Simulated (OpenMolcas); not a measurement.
# Au⁴⁺ among point charges: CASSCF and CASPT2 levels and susceptibility, part 2 of 2

Aim: the splitting of the states of Au⁴⁺ in the field of 4 point charges, its lowest levels with spin-orbit coupling and its magnetic susceptibility.

OpenMolcas 26.06; ANO-RCC-VDZP, DKH2, active space 7 electrons in 5 orbitals (5d), orbitals: per spin and parity. Surroundings: 4 point charges of -2.5 e arranged as a square (D4h), 1.75 Å from the ion.

## 6. CASPT2: IPEA 0.25, imaginary shift 0.1 (closed shells correlated: 5s 5p)

a.inp

```
>>> COPY JOB001 $Project.JobIph
&CASPT2
Multistate=10 1 2 3 4 5 6 7 8 9 10
NoMult
Frozen=14 16
IPEA=0.25
Imaginary=0.1
MaxIter=60
WThr=0.0 0.3 0.05
PrWF=0.5
NoMix
>>> COPY JOB002 $Project.JobIph
&CASPT2
Multistate=40 1 2 3 4 5 6 7 8 9 10 11 12 13 14 15 16 17 18 19 20 21 22
23 24 25 26 27 28 29 30 31 32 33 34 35 36 37 38 39 40
NoMult
Frozen=14 16
IPEA=0.25
Imaginary=0.1
MaxIter=60
WThr=0.0 0.3 0.05
PrWF=0.5
NoMix
```

Command:

```
OMP_NUM_THREADS=1 MOLCAS_MEM=1689 MOLCAS_PROJECT=a pymolcas a.inp > a.log
```

Output:

```text
Orbital specifications:
      -----------------------

      Symmetry species                           1   2
                                                ag  au
      Frozen orbitals                           14  16
      Inactive orbitals                          1   3
      Active orbitals                            5   0
      Secondary orbitals                         7  13
      Deleted orbitals                           0   0
      Number of basis functions                 27  32
Type of calculation                        SS-CASPT2
      Fock operator                              state-specific
      IPEA shift                                 0.25
      Real shift                                 0.00
      Imaginary shift                            0.10
      The input orbitals will be transformed to quasi-canonical
Reference energy:      -19002.1664331135
      E2 (Non-variational):      -0.2275623396
      Shift correction:          -0.0001414744
      E2 (Variational):          -0.2277038140
      Total energy:          -19002.3941369275
      Residual norm:              0.0000006672
      Reference weight:           0.95145
      Contributions to the CASPT2 correlation energy
      Active & Virtual Only:         -0.1051287288
      One Inactive Excited:          -0.0904040210
      Two Inactive Excited:          -0.0320295897
Reference energy:      -19002.1664331135
      E2 (Non-variational):      -0.2275623325
      Shift correction:          -0.0001414743
      E2 (Variational):          -0.2277038068
      Total energy:          -19002.3941369203
      Residual norm:              0.0000006672
      Reference weight:           0.95145
      Contributions to the CASPT2 correlation energy
      Active & Virtual Only:         -0.1051287223
      One Inactive Excited:          -0.0904040204
      Two Inactive Excited:          -0.0320295898
::    CASPT2 Root  1     Total energy: -19002.39413693
::    CASPT2 Root  2     Total energy: -19002.39413692
::    CASPT2 Root  3     Total energy: -19002.35059976
::    CASPT2 Root  4     Total energy: -19002.32056094
::    CASPT2 Root  5     Total energy: -19002.24935996
::    CASPT2 Root  6     Total energy: -19002.24935995
::    CASPT2 Root  7     Total energy: -19002.24292719
::    CASPT2 Root  8     Total energy: -19002.16654319
::    CASPT2 Root  9     Total energy: -19002.16654318
::    CASPT2 Root 10     Total energy: -19002.03096753
Orbital specifications:
      -----------------------

      Symmetry species                           1   2
                                                ag  au
      Frozen orbitals                           14  16
      Inactive orbitals                          1   3
      Active orbitals                            5   0
      Secondary orbitals                         7  13
      Deleted orbitals                           0   0
      Number of basis functions                 27  32
Type of calculation                        SS-CASPT2
      Fock operator                              state-specific
      IPEA shift                                 0.25
      Real shift                                 0.00
      Imaginary shift                            0.10
      The input orbitals will be transformed to quasi-canonical
Reference energy:      -19002.1880666624
      E2 (Non-variational):      -0.2388300325
      Shift correction:          -0.0001410414
      E2 (Variational):          -0.2389710739
      Total energy:          -19002.4270377363
      Residual norm:              0.0000000773
      Reference weight:           0.94969
      Contributions to the CASPT2 correlation energy
      Active & Virtual Only:         -0.1136824586
      One Inactive Excited:          -0.0896888335
      Two Inactive Excited:          -0.0354587404
Reference energy:      -19002.1527569129
      E2 (Non-variational):      -0.2316342118
      Shift correction:          -0.0001337125
      E2 (Variational):          -0.2317679243
      Total energy:          -19002.3845248372
      Residual norm:              0.0000000444
      Reference weight:           0.95164
      Contributions to the CASPT2 correlation energy
      Active & Virtual Only:         -0.1075110037
      One Inactive Excited:          -0.0908905423
      Two Inactive Excited:          -0.0332326657
::    CASPT2 Root  1     Total energy: -19002.42703774
::    CASPT2 Root  2     Total energy: -19002.38452484
::    CASPT2 Root  3     Total energy: -19002.38452483
::    CASPT2 Root  4     Total energy: -19002.36066531
::    CASPT2 Root  5     Total energy: -19002.34670311
::    CASPT2 Root  6     Total energy: -19002.32531782
::    CASPT2 Root  7     Total energy: -19002.32531781
::    CASPT2 Root  8     Total energy: -19002.30787344
::    CASPT2 Root  9     Total energy: -19002.30787344
::    CASPT2 Root 10     Total energy: -19002.29069528
::    CASPT2 Root 11     Total energy: -19002.28659689
::    CASPT2 Root 12     Total energy: -19002.23904493
::    CASPT2 Root 13     Total energy: -19002.23510308
::    CASPT2 Root 14     Total energy: -19002.23510308
::    CASPT2 Root 15     Total energy: -19002.23420961
::    CASPT2 Root 16     Total energy: -19002.23327453
::    CASPT2 Root 17     Total energy: -19002.19973732
::    CASPT2 Root 18     Total energy: -19002.20324909
::    CASPT2 Root 19     Total energy: -19002.18106727
::    CASPT2 Root 20     Total energy: -19002.18106727
::    CASPT2 Root 21     Total energy: -19002.16727190
::    CASPT2 Root 22     Total energy: -19002.16727190
::    CASPT2 Root 23     Total energy: -19002.16047684
::    CASPT2 Root 24     Total energy: -19002.15768074
::    CASPT2 Root 25     Total energy: -19002.14648356
::    CASPT2 Root 26     Total energy: -19002.11293327
::    CASPT2 Root 27     Total energy: -19002.10382438
::    CASPT2 Root 28     Total energy: -19002.10382438
::    CASPT2 Root 29     Total energy: -19002.09671636
::    CASPT2 Root 30     Total energy: -19002.08641859
```

Time for this run: 4.1 s (1 thread of Arm Neoverse V1, shared host).

SS-CASPT2: lowest energy less the reference's lowest, -0.2390 hartree; reference weights 0.948 to 0.956.

States without spin-orbit coupling:

```
state  degeneracy  E (cm-1)  free-ion L (%)
  2B2           1         0          D (38)
   4E           2      7221          F (56)
   2E           2      9331          H (45)
  2B1           1     14567          F (38)
  4A2           1     16776          F (85)
  2A1           1     17631          G (43)
   2E           2     22325          H (60)
  4B2           1     23369         F (100)
   2E           2     26154          F (36)
  2A2           1     29924          G (57)
  2A2           1     30823          P (66)
   4E           2     38996          F (81)
  4B1           1     40408         F (100)
  2A1           1     41260          G (68)
   2E           2     42125          G (41)
  2B2           1     42321          G (48)
  2A2           1     42526          H (59)
  2B1           1     49116          G (55)
  2A1           1     49887          D (52)
   2E           2     53984          G (41)
   2E           2     57012          P (33)
   4E           2     57172          F (63)
  2A1           1     58503          G (56)
  2A2           1     59117          H (50)
```

With spin-orbit coupling:

```json
{"E (cm-1)": "0", "Degeneracy": "2", "Label": "E3/2", "2S+1": "2", "g": "1.83 2.31 2.31"}
{"E (cm-1)": "7660", "Degeneracy": "2", "Label": "E1/2", "2S+1": "4", "g": "0.73 3.59 3.59"}
{"E (cm-1)": "8720", "Degeneracy": "2", "Label": "E3/2", "2S+1": "4", "g": "2.88 2.88 3.95"}
{"E (cm-1)": "13250", "Degeneracy": "2", "Label": "E3/2", "2S+1": "2", "g": "0.10 1.34 1.34"}
{"E (cm-1)": "15450", "Degeneracy": "2", "Label": "E1/2", "2S+1": "4", "g": "0.65 0.65 3.39"}
{"E (cm-1)": "17180", "Degeneracy": "2", "Label": "E3/2", "2S+1": "4", "g": "0.39 0.39 3.99"}
{"E (cm-1)": "18060", "Degeneracy": "2", "Label": "E1/2", "2S+1": "4", "g": "0.05 0.41 0.41"}
{"E (cm-1)": "21760", "Degeneracy": "2", "Label": "E1/2", "2S+1": "4", "g": "0.14 0.47 0.47"}
{"E (cm-1)": "23620", "Degeneracy": "2", "Label": "E3/2", "2S+1": "2", "g": "0.12 0.12 0.20"}
{"E (cm-1)": "24260", "Degeneracy": "2", "Label": "E1/2", "2S+1": "2", "g": "1.39 2.21 2.21"}
{"E (cm-1)": "25650", "Degeneracy": "2", "Label": "E3/2", "2S+1": "2", "g": "1.25 1.25 4.63"}
{"E (cm-1)": "27950", "Degeneracy": "2", "Label": "E3/2", "2S+1": "2", "g": "1.21 1.93 1.93"}
{"E (cm-1)": "31120", "Degeneracy": "2", "Label": "E1/2", "2S+1": "2", "g": "0.20 0.20 1.81"}
{"E (cm-1)": "32850", "Degeneracy": "2", "Label": "E1/2", "2S+1": "4", "g": "0.93 0.93 3.76"}
{"E (cm-1)": "34580", "Degeneracy": "2", "Label": "E3/2", "2S+1": "2", "g": "1.39 1.41 1.41"}
{"E (cm-1)": "35690", "Degeneracy": "2", "Label": "E3/2", "2S+1": "2", "g": "0.40 0.40 2.30"}
{"E (cm-1)": "36580", "Degeneracy": "2", "Label": "E1/2", "2S+1": "2", "g": "0.42 1.55 1.55"}
{"E (cm-1)": "36930", "Degeneracy": "2", "Label": "E1/2", "2S+1": "2", "g": "0.63 0.63 5.08"}
{"E (cm-1)": "42540", "Degeneracy": "2", "Label": "E1/2", "2S+1": "2", "g": "0.08 0.08 2.96"}
{"E (cm-1)": "43790", "Degeneracy": "2", "Label": "E1/2", "2S+1": "2", "g": "0.17 0.17 4.39"}
{"E (cm-1)": "45490", "Degeneracy": "2", "Label": "E3/2", "2S+1": "2", "g": "0.27 1.74 1.74"}
{"E (cm-1)": "46040", "Degeneracy": "2", "Label": "E1/2", "2S+1": "2", "g": "0.56 1.65 1.65"}
{"E (cm-1)": "47540", "Degeneracy": "2", "Label": "E1/2", "2S+1": "2", "g": "0.31 0.45 0.45"}
{"E (cm-1)": "47740", "Degeneracy": "2", "Label": "E3/2", "2S+1": "4", "g": "2.14 2.14 3.03"}
```

Powder χT (cm³ K/mol): 0.44 at 2 K, 0.44 at 5 K, 0.44 at 10 K, 0.44 at 20 K, 0.45 at 50 K, 0.47 at 100 K, 0.48 at 150 K, 0.49 at 200 K, 0.50 at 250 K, 0.52 at 300 K.

## 7. The methods side by side

A. CASSCF
B. SS-CASPT2, IPEA 0.25, imaginary shift 0.1 (closed shells correlated: 5s 5p)

```
method  ground state  first state of that spin (cm-1)  first gap with spin-orbit (cm-1)  χT at 300 K
     A           2B2                          2E 7750                            6088.2         0.56
     B           2B2                          2E 9331                            7656.7         0.52
```

## 8. What came out

The summary covers parts 1 to 2.

| quantity | value |
| --- | --- |
| method | SS-CASPT2, IPEA 0.25, imaginary shift 0.1 (closed shells correlated: 5s 5p) |
| spin-free ground state | 2B2, 1-fold in its orbital part |
| first state of the same spin within the active space | 2E at 9330 cm⁻¹ |
| lowest level | 2-fold E3/2, g = 1.83, 2.31, 2.31 |
| next level | 7656.7 cm⁻¹ |
| χT at 300 K | 0.52 cm³ K/mol |
| effective moment at 300 K | 2.03 μB |

Cost by method:

```csv
method,time of its own steps,time with the reference
A. CASSCF,11 s,11 s
"B. SS-CASPT2, IPEA 0.25, imaginary shift 0.1, +5s 5p",4.1 s,16 s
```

Times are of one thread on a shared host.

**Reading.** The spin-free ground state (2B2) comes to 38 % from free-ion D terms and has less than the highest spin computed. χT at 300 K is 0.52, against 0.38 cm³ K/mol for the spin alone, so orbital moment adds to it. The field of point charges can differ much from that of real complexes. With metal d orbitals alone active, the gaps between spin states are rough; where two lie within a few thousand cm-1, their order is open. This is an electrostatic model: the charges have no orbitals.
